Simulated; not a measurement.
# Rb2AlAgCl6: normal modes, part 3 of 3

This session takes Rb2AlAgCl6 and sets out to relax the cell and get the zone-centre phonons.

DFT PBEsol, scalar-relativistic, plane waves, PAW.

## 4. The undisturbed cell

Contents of input.yaml:

```yaml
crystal:
  lattice:
    - [0.0, 4.994739058, 4.994739058]
    - [4.994739058, 0.0, 4.994739058]
    - [4.994739058, 4.994739058, 0.0]
  atoms:
    - { symbol: Rb, position: [0.75, 0.75, 0.75] }
    - { symbol: Rb, position: [0.25, 0.25, 0.25] }
    - { symbol: Al, position: [0.0, 0.0, 0.0] }
    - { symbol: Ag, position: [0.5, 0.5, 0.5] }
    - { symbol: Cl, position: [0.766424123, 0.233575877, 0.233575877] }
    - { symbol: Cl, position: [0.233575877, 0.233575877, 0.766424123] }
    - { symbol: Cl, position: [0.233575877, 0.766424123, 0.766424123] }
    - { symbol: Cl, position: [0.233575877, 0.766424123, 0.233575877] }
    - { symbol: Cl, position: [0.766424123, 0.233575877, 0.766424123] }
    - { symbol: Cl, position: [0.766424123, 0.766424123, 0.233575877] }
basis:
  ecutwfc: 420
kpoints:
  mp_grid: { grid: [6, 6, 6] }
hamiltonian:
  xc: pbesol
scf:
  occupations: { method: gaussian, width: 0.05 }
output:
  forces: true
  stress: true
  eigenvalues: true
  write_density: true
  write_potential: true
  elf: true
  volumetric_format: npy
```

Run with:

```sh
$ dft run input.yaml --threads 2 --pin off --max-ram 5120MiB --backend cpu --events-out ev --progress --plain --runs-dir out
```

Standard output:

```text
Warning: RAYON_NUM_THREADS=2 ignored (pool sized by the plan → 2); use --threads N
[... 9 set-up lines as earlier in the session ...]
Crystal: 10 atoms, lattice volume = 249.212 Å³
Basis set: ecut = 420 eV, 4909 PW (Γ), exchange–correlation on 96×96×96 points (8 copies of the dense FFT grid, shifted against one another)
Bands: 51, of which v1, the nominal top of the filled ones, is band 41 counted from 1 (40 counted from 0)
[... 1 set-up line as earlier in the session ...]
Space group: Fm-3m (ITA 225), of the structure as read, at distance tolerance 6.3e-5 Å
k-points: 16 of 216
[... 16 set-up lines as earlier in the session ...]
SCF iter   1: F=—  HF=-20860.730447 eV  |F-HF|=—  |Δ(HF+E_count)|=         —  Δρ=4.52e-3  dr2=6.33e-2  ethr=1.77e-3  ⟨swp⟩=9.4  Hψ=3917  notcnv=0  defer=20
preconditioner: auto → Resta (q_TF=auto, 2.267 Å⁻¹)  ε∞=3.7  [insulator: Δε(μ)=1.971 eV  Ē_g=11.985 eV  σ=0.050 eV  W_gap=1.00  n_scr=58 (ndim 8)  ℏωp=19.7 eV  f_vac=0.027  D(μ)=0.00/eV (n_scr^D=0)  ε∞_Penn≈3.7]
SCF iter   2: F=—  HF=-20860.714929 eV  |F-HF|=—  |Δ(HF+E_count)|=   1.55e-2  Δρ=1.73e-3  dr2=9.30e-3  ethr=7.72e-5  ⟨swp⟩=2.6  Hψ=1573  notcnv=0  defer=47
SCF iter   3: F=—  HF=-20860.713185 eV  |F-HF|=—  |Δ(HF+E_count)|=   1.74e-3  Δρ=5.62e-4  dr2=6.11e-4  ethr=1.13e-5  ⟨swp⟩=2.0  Hψ=1190  notcnv=0  defer=47
SCF iter   4: F=—  HF=-20860.713291 eV  |F-HF|=—  |Δ(HF+E_count)|=   1.06e-4  Δρ=2.00e-4  dr2=8.06e-5  ethr=7.45e-7  ⟨swp⟩=2.0  Hψ=1396  notcnv=0  defer=47
SCF iter   5: F=—  HF=-20860.713157 eV  |F-HF|=—  |Δ(HF+E_count)|=   1.33e-4  Δρ=3.73e-5  dr2=4.03e-6  ethr=9.83e-8  ⟨swp⟩=2.1  Hψ=1121  notcnv=0  defer=47
SCF iter   6: F=—  HF=-20860.713161 eV  |F-HF|=—  |Δ(HF+E_count)|=   4.22e-6  Δρ=1.38e-5  dr2=5.88e-7  ethr=4.92e-9  ⟨swp⟩=2.0  Hψ=1112  notcnv=0  defer=47
SCF iter   7: F=-20860.713162 eV  HF=-20860.713162 eV  |F-HF|=8.57e-9  |Δ(HF+E_count)|=   7.89e-7  Δρ=2.95e-6  dr2=5.32e-8  ethr=1.22e-10  ⟨swp⟩=17.6  Hψ=6832  notcnv=0
SCF 1 converged in 7 iterations: F = -20860.713162 eV  dr2 = 5.32e-8
SCF converged after 7 iterations
Free energy (F): -20860.713162 eV
Harris-Foulkes:  -20860.713162 eV  (|F-HF|=8.57e-9)
Internal energy: -20860.713162 eV  (E = F + TS)
E sigma→0 (E₀):  -20860.713162 eV
Fermi energy:    4.996451 eV
--- Per-component energies (eV) ---
  E_band       = -645.251578
  E_kinetic    = 1907.206872
  E_local      = -6460.281820  (includes V_loc(G=0)·N_el)
  E_nonlocal   = 618.315370
  E_hartree    = 2517.196678
  E_xc         = -1117.901586
  E_vxc        = -1265.089559  (∫ρ·V_xc dr)
  E_paw        = -13281.768822  (= ΣΔE_a)
  E_vpaw       = -479.799439  (= ΣTr[D̂ρ^β])
  E_aug_tail   = 0.000854  (compensation charges beyond the density's cutoff)
  E_ewald      = -5044.540520
  E_core_change = 1.059812  (= ΣΔE_core)
  E_smearing   = -0.000000  (= −TS)
  E_closure    = -0.000000  (closes the sum)
  Σ components = -20860.713162   (vs F -20860.713162, Δ=0.00e0)
--- Forces (eV/Å), atoms counted from 1 ---
  atom   1  Rb     0.00000000    -0.00000000     0.00000000
  atom   2  Rb     0.00000000     0.00000000    -0.00000000
  atom   3  Al    -0.00000000     0.00000000     0.00000000
  atom   4  Ag     0.00000000     0.00000000    -0.00000000
  atom   5  Cl    -0.00225190    -0.00000000     0.00000000
  atom   6  Cl    -0.00000000    -0.00000000    -0.00225190
  atom   7  Cl     0.00225190     0.00000000     0.00000000
  atom   8  Cl     0.00000000    -0.00225190    -0.00000000
  atom   9  Cl    -0.00000000     0.00225190    -0.00000000
  atom  10  Cl     0.00000000     0.00000000     0.00225190
  max |Σ_I F_I| component: 7.81e-18 eV/Å
--- Stress (GPa, compression-positive) ---
       -0.006688       0.000000      -0.000000
       -0.000000      -0.006688       0.000000
        0.000000       0.000000      -0.006688
  P = ⅓ Tr σ = -0.0067 GPa (-0.067 kbar)
--- Band table (eV; the first three rows and the last of 16) ---
  k-point 0: bands = ["-85.3058", "-48.8668", "-48.8668", "-48.8668", "-20.8492", "-20.8426", "-10.6917", "-9.8793", "-9.8793", "-9.8793", "-9.5586", "-9.5586", "-5.0510", "-5.0510", "-5.0510", "-4.9778", "-4.9778", "-4.9778", "-2.2329", "0.0045", "0.0045", "0.0045", "0.6420", "0.6420", "0.8619", "0.8619", "0.8619", "2.4284", "2.4284", "2.4284", "2.5263", "2.5263", "2.5263", "2.8442", "2.8442", "2.8442", "3.3493", "3.3493", "3.3493", "3.9743", "3.9743", "6.0160", "8.9150", "9.6742", "9.6742", "9.6742", "10.0623", "10.0623", "10.2806", "10.9776", "10.9776"]
  k-point 1: bands = ["-85.3058", "-48.8668", "-48.8668", "-48.8668", "-20.8487", "-20.8430", "-10.6670", "-9.9232", "-9.8727", "-9.8727", "-9.5690", "-9.5690", "-5.0398", "-5.0398", "-5.0229", "-4.9756", "-4.9756", "-4.9637", "-2.1123", "-0.1309", "-0.0596", "-0.0596", "0.8118", "0.8118", "0.8650", "0.9173", "0.9173", "2.1615", "2.1615", "2.2267", "2.5666", "2.6668", "2.6668", "2.7420", "2.8241", "2.8241", "3.2430", "3.2430", "3.2964", "3.8653", "3.8653", "6.3851", "9.1780", "9.5563", "10.0157", "10.0157", "10.2747", "10.2747", "10.4667", "11.1707", "11.1707"]
  k-point 2: bands = ["-85.3058", "-48.8668", "-48.8668", "-48.8668", "-20.8474", "-20.8441", "-10.6075", "-10.0204", "-9.8579", "-9.8579", "-9.5912", "-9.5912", "-5.0134", "-5.0134", "-4.9751", "-4.9751", "-4.9656", "-4.9364", "-1.8125", "-0.4466", "-0.1450", "-0.1450", "0.9326", "1.0783", "1.0783", "1.1769", "1.1769", "1.6851", "1.8000", "1.8000", "2.5746", "2.5746", "2.6706", "2.6870", "2.7919", "2.7919", "3.0666", "3.0666", "3.1671", "3.7158", "3.7158", "7.2144", "9.0596", "9.7986", "10.5937", "10.5937", "10.6735", "10.9764", "10.9764", "11.6154", "11.7456"]
  k-point 15: bands = ["-85.3058", "-48.8668", "-48.8668", "-48.8668", "-20.8462", "-20.8451", "-10.5541", "-9.9702", "-9.9031", "-9.8995", "-9.6891", "-9.5710", "-4.9691", "-4.9616", "-4.9601", "-4.9505", "-4.9403", "-4.9369", "-1.6869", "-0.2875", "0.1814", "0.2964", "0.5114", "0.7351", "0.9931", "1.1534", "1.5144", "1.6401", "1.6887", "2.0335", "2.0745", "2.1771", "2.2239", "2.3469", "2.5514", "2.7897", "3.0612", "3.2075", "3.2094", "3.2645", "3.7905", "8.7323", "9.5020", "10.9407", "11.0024", "11.4575", "11.4793", "11.5250", "11.7721", "11.9376", "11.9909"]
```

Wall time 8.4 s (2 threads of Intel Xeon Platinum 8488C (Sapphire Rapids), shared host); peak memory 0.63 GiB.

Axes a, b and c in the maps are those of this run's conventional cell (a, b, c = 9.989, 9.989, 9.989 Å).

Density in a lattice plane of the grid's cell (edges 9.99 and 9.99 Å, at 0.000 of the third edge), which holds Al and Ag and Cl.

Ten even steps from ' ' (0.01 e/Å³) to '@' (21.09 e/Å³):
```
                      ::==::                    
                                                
                                                
                                                
                                                
                                                
                                                
                                                
==::                                          ::
@@++                                          ++
==::                                          ::
                                                
                                                
                                                
                                                
                                                
                                                
                                                
                      ::==::                    
                      ++@@++                    
```
Columns run along the first of these edges and rows up along the second, over one cell in 24 and 20 even steps from the bottom left corner. Atoms in the plane (fractional): Al at (0.00, 0.00), Al at (0.50, 0.50), Ag at (0.00, 0.50), Ag at (0.50, 0.00), Cl at (0.23, 0.00), Cl at (0.73, 0.50), Cl at (0.00, 0.23), Cl at (0.50, 0.73), Cl at (0.27, 0.50), Cl at (0.77, 0.00), Cl at (0.00, 0.77), Cl at (0.50, 0.27).

ELF in the same plane.

Ten even steps from ' ' (0.01) to '@' (0.88):
```
    ==##@@@@@@@@**..--++##++--..**@@@@@@@@##==  
%%**::::**@@@@%%--  ..::::::..  --%%@@@@**::::**
@@@@**..  --++::    ::--==--::    ::++--  ..**@@
**%%@@**..        ++@@@@@@@@@@++        ..**@@%%
--%%@@%%::      ::%%@@%%--%%@@%%::      ::%%@@%%
@@@@@@++        ..**@@%%**%%@@**..        ++@@@@
==--::    ::++--  ..**@@@@@@**..  --++::    ::--
::::..  --%%@@@@**::::**%%**::::**@@@@%%--  ..::
##++--..**@@@@@@@@##==      ==##@@@@@@@@**..--++
@@##==..##%%--==@@@@**      **@@@@==--%%##..==##
##++--..**@@@@@@@@##==      ==##@@@@@@@@**..--++
::::..  --%%@@@@**::::**%%**::::**@@@@%%--  ..::
==--::    ::++--  ..**@@@@@@**..  --++::    ::--
@@@@@@++        ..**@@%%**%%@@**..        ++@@@@
--%%@@%%::      ::%%@@%%--%%@@%%::      ::%%@@%%
**%%@@**..        ++@@@@@@@@@@++        ..**@@%%
@@@@**..  --++::    ::--==--::    ::++--  ..**@@
%%**::::**@@@@%%--  ..::::::..  --%%@@@@**::::**
    ==##@@@@@@@@**..--++##++--..**@@@@@@@@##==  
    **@@@@==--%%##..==##@@##==..##%%--==@@@@**  
```
Columns run along the first of these edges and rows up along the second, over one cell in 24 and 20 even steps from the bottom left corner. Atoms in the plane (fractional): Al at (0.00, 0.00), Al at (0.50, 0.50), Ag at (0.00, 0.50), Ag at (0.50, 0.00), Cl at (0.23, 0.00), Cl at (0.73, 0.50), Cl at (0.00, 0.23), Cl at (0.50, 0.73), Cl at (0.27, 0.50), Cl at (0.77, 0.00), Cl at (0.00, 0.77), Cl at (0.50, 0.27).

Both are smooth fields of the valence electrons: close to the nuclei they are not physical.

Outside the cores ELF peaks at 0.89 beside Cl, off the lines to its neighbours, 0.9 Å from Cl; 0.89 in the shell around Cl, 0.9 Å from Cl; 0.86 on the Cl–Al line, 0.9 Å from Cl.

The reference gives a free energy of -20860.7132 eV, pressure -0.01 GPa, largest force 0.002 eV/Å and gap on the mesh 2.04 eV.

## 5. Changing settings: occupations.width 0.025

input.yaml, as its differences from that of step 4:

```diff
@@ -23,10 +23,6 @@
 scf:
-  occupations: { method: gaussian, width: 0.05 }
+  occupations: { method: gaussian, width: 0.025 }
 output:
   forces: true
+  eigenvalues: true
   stress: true
-  eigenvalues: true
-  write_density: true
-  write_potential: true
-  elf: true
-  volumetric_format: npy
```

Run with:

```sh
$ dft run input.yaml --threads 2 --pin off --max-ram 5120MiB --backend cpu --events-out ev --progress --plain --runs-dir out
```

Standard output:

```text
Warning: RAYON_NUM_THREADS=2 ignored (pool sized by the plan → 2); use --threads N
[... 9 set-up lines as earlier in the session ...]
Crystal: 10 atoms, lattice volume = 249.212 Å³
Basis set: ecut = 420 eV, 4909 PW (Γ), exchange–correlation on 96×96×96 points (8 copies of the dense FFT grid, shifted against one another)
Bands: 51, of which v1, the nominal top of the filled ones, is band 41 counted from 1 (40 counted from 0)
[... 2 set-up lines as earlier in the session ...]
k-points: 16 of 216
[... 16 set-up lines as earlier in the session ...]
SCF iter   1: F=—  HF=-20860.730348 eV  |F-HF|=—  |Δ(HF+E_count)|=         —  Δρ=4.52e-3  dr2=6.33e-2  ethr=1.77e-3  ⟨swp⟩=9.9  Hψ=3985  notcnv=0  defer=6
preconditioner: auto → Resta (q_TF=auto, 2.267 Å⁻¹)  ε∞=3.7  [insulator: Δε(μ)=1.971 eV  Ē_g=11.985 eV  σ=0.025 eV  W_gap=1.00  n_scr=58 (ndim 8)  ℏωp=19.7 eV  f_vac=0.027  D(μ)=0.00/eV (n_scr^D=0)  ε∞_Penn≈3.7]
SCF iter   2: F=—  HF=-20860.714867 eV  |F-HF|=—  |Δ(HF+E_count)|=   1.55e-2  Δρ=1.74e-3  dr2=9.36e-3  ethr=7.72e-5  ⟨swp⟩=2.3  Hψ=1414  notcnv=0  defer=60
SCF iter   3: F=—  HF=-20860.713185 eV  |F-HF|=—  |Δ(HF+E_count)|=   1.68e-3  Δρ=5.69e-4  dr2=6.13e-4  ethr=1.14e-5  ⟨swp⟩=2.0  Hψ=1279  notcnv=0  defer=28
automatic band count: iteration 3 solves 49 bands in place of 51: the levels show a gap, and the empty bands left out lie too high to hold charge; the band table lists the bands solved (type scf.n_extra_bands for more)
SCF iter   4: F=—  HF=-20860.713288 eV  |F-HF|=—  |Δ(HF+E_count)|=   1.03e-4  Δρ=2.04e-4  dr2=8.38e-5  ethr=7.47e-7  ⟨swp⟩=2.0  Hψ=1396  notcnv=0  defer=28
SCF iter   5: F=—  HF=-20860.713157 eV  |F-HF|=—  |Δ(HF+E_count)|=   1.31e-4  Δρ=3.69e-5  dr2=3.89e-6  ethr=1.02e-7  ⟨swp⟩=2.1  Hψ=1117  notcnv=0  defer=28
SCF iter   6: F=—  HF=-20860.713161 eV  |F-HF|=—  |Δ(HF+E_count)|=   4.22e-6  Δρ=1.35e-5  dr2=6.00e-7  ethr=4.75e-9  ⟨swp⟩=2.1  Hψ=1135  notcnv=0  defer=28
SCF iter   7: F=-20860.713162 eV  HF=-20860.713162 eV  |F-HF|=4.54e-9  |Δ(HF+E_count)|=   7.09e-7  Δρ=3.06e-6  dr2=5.52e-8  ethr=1.22e-10  ⟨swp⟩=9.9  Hψ=3498  notcnv=0
SCF 1 converged in 7 iterations: F = -20860.713162 eV  dr2 = 5.52e-8
SCF converged after 7 iterations
Free energy (F): -20860.713162 eV
Harris-Foulkes:  -20860.713162 eV  (|F-HF|=4.54e-9)
Internal energy: -20860.713162 eV  (E = F + TS)
E sigma→0 (E₀):  -20860.713162 eV
Fermi energy:    4.995337 eV
--- Per-component energies (eV) ---
  E_band       = -645.252193
  E_kinetic    = 1907.207356
  E_local      = -6460.283105  (includes V_loc(G=0)·N_el)
  E_nonlocal   = 618.315634
  E_hartree    = 2517.197448
  E_xc         = -1117.901724
  E_vxc        = -1265.089725  (∫ρ·V_xc dr)
  E_paw        = -13281.768918  (= ΣΔE_a)
  E_vpaw       = -479.799600  (= ΣTr[D̂ρ^β])
  E_aug_tail   = 0.000854  (compensation charges beyond the density's cutoff)
  E_ewald      = -5044.540520
  E_core_change = 1.059812  (= ΣΔE_core)
  E_smearing   = -0.000000  (= −TS)
  E_closure    = 0.000000  (closes the sum)
  Σ components = -20860.713162   (vs F -20860.713162, Δ=0.00e0)
--- Forces (eV/Å), atoms counted from 1 ---
  atom   1  Rb    -0.00000000    -0.00000000     0.00000000
  atom   2  Rb     0.00000000    -0.00000000     0.00000000
  atom   3  Al    -0.00000000     0.00000000    -0.00000000
  atom   4  Ag     0.00000000    -0.00000000     0.00000000
  atom   5  Cl    -0.00225441    -0.00000000    -0.00000000
  atom   6  Cl    -0.00000000     0.00000000    -0.00225441
  atom   7  Cl     0.00225441     0.00000000     0.00000000
  atom   8  Cl     0.00000000    -0.00225441    -0.00000000
  atom   9  Cl    -0.00000000     0.00225441    -0.00000000
  atom  10  Cl    -0.00000000     0.00000000     0.00225441
  max |Σ_I F_I| component: 1.99e-17 eV/Å
--- Stress (GPa, compression-positive) ---
       -0.006683      -0.000000       0.000000
        0.000000      -0.006683       0.000000
        0.000000       0.000000      -0.006683
  P = ⅓ Tr σ = -0.0067 GPa (-0.067 kbar)
--- Band table (eV; the first three rows and the last of 16) ---
  k-point 0: bands = ["-85.3059", "-48.8668", "-48.8668", "-48.8668", "-20.8492", "-20.8426", "-10.6917", "-9.8793", "-9.8793", "-9.8793", "-9.5586", "-9.5586", "-5.0510", "-5.0510", "-5.0510", "-4.9778", "-4.9778", "-4.9778", "-2.2329", "0.0045", "0.0045", "0.0045", "0.6420", "0.6420", "0.8619", "0.8619", "0.8619", "2.4284", "2.4284", "2.4284", "2.5263", "2.5263", "2.5263", "2.8442", "2.8442", "2.8442", "3.3493", "3.3493", "3.3493", "3.9743", "3.9743", "6.0160", "8.9150", "9.6742", "9.6742", "9.6742", "10.0622", "10.0622", "10.2806"]
  k-point 1: bands = ["-85.3059", "-48.8668", "-48.8668", "-48.8668", "-20.8487", "-20.8430", "-10.6670", "-9.9232", "-9.8727", "-9.8727", "-9.5690", "-9.5690", "-5.0398", "-5.0398", "-5.0229", "-4.9756", "-4.9756", "-4.9637", "-2.1123", "-0.1309", "-0.0596", "-0.0596", "0.8118", "0.8118", "0.8650", "0.9172", "0.9172", "2.1615", "2.1615", "2.2267", "2.5665", "2.6668", "2.6668", "2.7420", "2.8240", "2.8240", "3.2430", "3.2430", "3.2964", "3.8652", "3.8652", "6.3851", "9.1780", "9.5563", "10.0157", "10.0157", "10.2747", "10.2747", "10.4667"]
  k-point 2: bands = ["-85.3059", "-48.8668", "-48.8668", "-48.8668", "-20.8474", "-20.8441", "-10.6075", "-10.0204", "-9.8579", "-9.8579", "-9.5912", "-9.5912", "-5.0134", "-5.0134", "-4.9751", "-4.9751", "-4.9656", "-4.9364", "-1.8125", "-0.4466", "-0.1450", "-0.1450", "0.9326", "1.0782", "1.0782", "1.1769", "1.1769", "1.6850", "1.8000", "1.8000", "2.5745", "2.5745", "2.6706", "2.6870", "2.7919", "2.7919", "3.0666", "3.0666", "3.1671", "3.7158", "3.7158", "7.2144", "9.0595", "9.7986", "10.5937", "10.5937", "10.6735", "10.9764", "10.9764"]
  k-point 15: bands = ["-85.3059", "-48.8668", "-48.8668", "-48.8668", "-20.8462", "-20.8451", "-10.5541", "-9.9703", "-9.9032", "-9.8995", "-9.6891", "-9.5711", "-4.9691", "-4.9616", "-4.9601", "-4.9505", "-4.9403", "-4.9369", "-1.6869", "-0.2875", "0.1814", "0.2964", "0.5114", "0.7350", "0.9931", "1.1534", "1.5144", "1.6401", "1.6887", "2.0334", "2.0745", "2.1770", "2.2239", "2.3469", "2.5514", "2.7897", "3.0612", "3.2075", "3.2093", "3.2645", "3.7905", "8.7323", "9.5020", "10.9406", "11.0024", "11.4575", "11.4793", "11.5250", "11.7721"]
```

It took 7 s on 2 threads of Intel Xeon Platinum 8488C (Sapphire Rapids), shared host; peak memory 0.62 GiB.

| run | ending | energy change | pressure (GPa) | gap (eV) | force (eV/Å) | cycles | time |
| --- | --- | --- | --- | --- | --- | --- | --- |
| step 4 | converged | 0 | 0.0 | 2.04 | 0.00 | 7 | 8.4 s |
| variant | converged | 0.0 meV/atom (σ→0) | 0.0 | 2.04 | 0.00 | 7 | 7 s |

The changed input (smearing) leaves the energy the same to the digits printed.

## 6. Normal modes

input.yaml, as its differences from that of step 4:

```diff
@@ -25,8 +25,8 @@
 output:
-  forces: true
-  stress: true
   eigenvalues: true
-  write_density: true
-  write_potential: true
-  elf: true
-  volumetric_format: npy
+phonons:
+  method: fd
+  supercell: [1, 1, 1]
+  amplitude: 0.02
+  eigenvectors: true
+  dielectric: false
```

Run with:

```sh
$ dft run input.yaml --threads 2 --pin off --max-ram 5120MiB --backend cpu --events-out ev --progress --plain --runs-dir out
```

Standard output, shortened:

```text
Warning: RAYON_NUM_THREADS=2 ignored (pool sized by the plan → 2); use --threads N
[...]
[... 5 set-up lines as earlier in the session ...]
[...]
  ASR residual per site (eV/Å²): 5.65e-5 5.65e-5 2.60e-4 6.02e-4 1.13e-4 1.13e-4 1.13e-4 1.13e-4 1.13e-4 1.13e-4
  Γ frequencies (cm⁻¹): -23.13 -23.13 -23.13 0.00 0.00 0.00 52.30 52.30 52.30 54.40 54.40 54.40 80.53 80.53 80.53 101.99 101.99 101.99 158.59 158.59 158.59 162.51 162.51 212.80 212.80 212.80 306.07 330.00 330.00 330.00
  density of states and harmonic sums: on the 11×11×11 q-mesh, interpolated from the force constants of a 1×1×1 supercell (no non-analytic term)
  largest difference from the sums on the solved wave vectors: F 7.88e-1 eV, S 1.05e-3 and C_V 2.58e-4 eV/K
[...]
```

It took 1.8 min on 2 threads of Intel Xeon Platinum 8488C (Sapphire Rapids), shared host; peak memory 0.98 GiB.

Wavenumbers in cm⁻¹, from the file of eigenvectors (i: imaginary; no LO–TO term): 1: 23i, 2: 23i, 3: 23i, 4: 0, 5: 0, 6: 0, 7: 52, 8: 52, 9: 52, 10: 54, 11: 54, 12: 54, 13: 81, 14: 81, 15: 81, 16: 102, 17: 102, 18: 102, 19: 159, 20: 159, 21: 159, 22: 163, 23: 163, 24: 213, 25: 213, 26: 213, 27: 306, 28: 330, 29: 330, 30: 330. Three modes near zero are the rigid translations.

## 7. Summary of results

What follows sums up all 3 parts. Changes of volume or cell count from the first structure of part 1.

| quantity | value |
| --- | --- |
| relaxed cell (conventional) | a = 9.989 Å, b = 9.989 Å, c = 9.989 Å, α = 90.00°, β = 90.00°, γ = 90.00° |
| space group (0.01 Å) | Fm-3m (No. 225) |
| volume | 24.92 Å³/atom |
| formation energy (elements from runs with the same settings, not shown) | -1.57 eV/atom |
| modes | 30 from 23i to 330 cm⁻¹ |
| step 5, run with occupations.width 0.025 (against step 4) | 0.0 meV/atom |

In words: The cell shrank by 7.1 % in volume on relaxing. 3 modes are unstable at this geometry, the strongest at 23i cm⁻¹.
